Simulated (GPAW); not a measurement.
The system is ScZn.

```
CELL_PARAMETERS angstrom
3.35000 0.00000 0.00000
0.00000 3.35000 0.00000
0.00000 0.00000 3.35000
ATOMIC_POSITIONS crystal
Zn 0.50000 0.50000 0.50000
Sc 0.00000 0.00000 0.00000
```

Base run:

* Program: GPAW 26.7.0
* Functional: RPBE
* Potentials or basis: the program's PAW data sets (release 1.2.1) made for this functional
* Cutoff: 600 eV
* Basis: pw
* k mesh: 8 × 8 × 8
* Occupations: gaussian, width 0.1 eV
* Spin: no spin polarisation

Its results: pressure 2.6 GPa.

Problem. The run is repeated on the same cell with these changes: functional from RPBE to revPBE; occupations from gaussian, width 0.1 eV to methfessel-paxton, width 0.1 eV. What comes out?

Solution. Pressure 1.9 GPa.

Wall times with 2 atoms in the input: RPBE single point, 17 s; revPBE band structure, 34 s. They ran on one thread of Arm Neoverse V1. This isn't a like-for-like benchmark. The hosts were shared, so the times are rough.
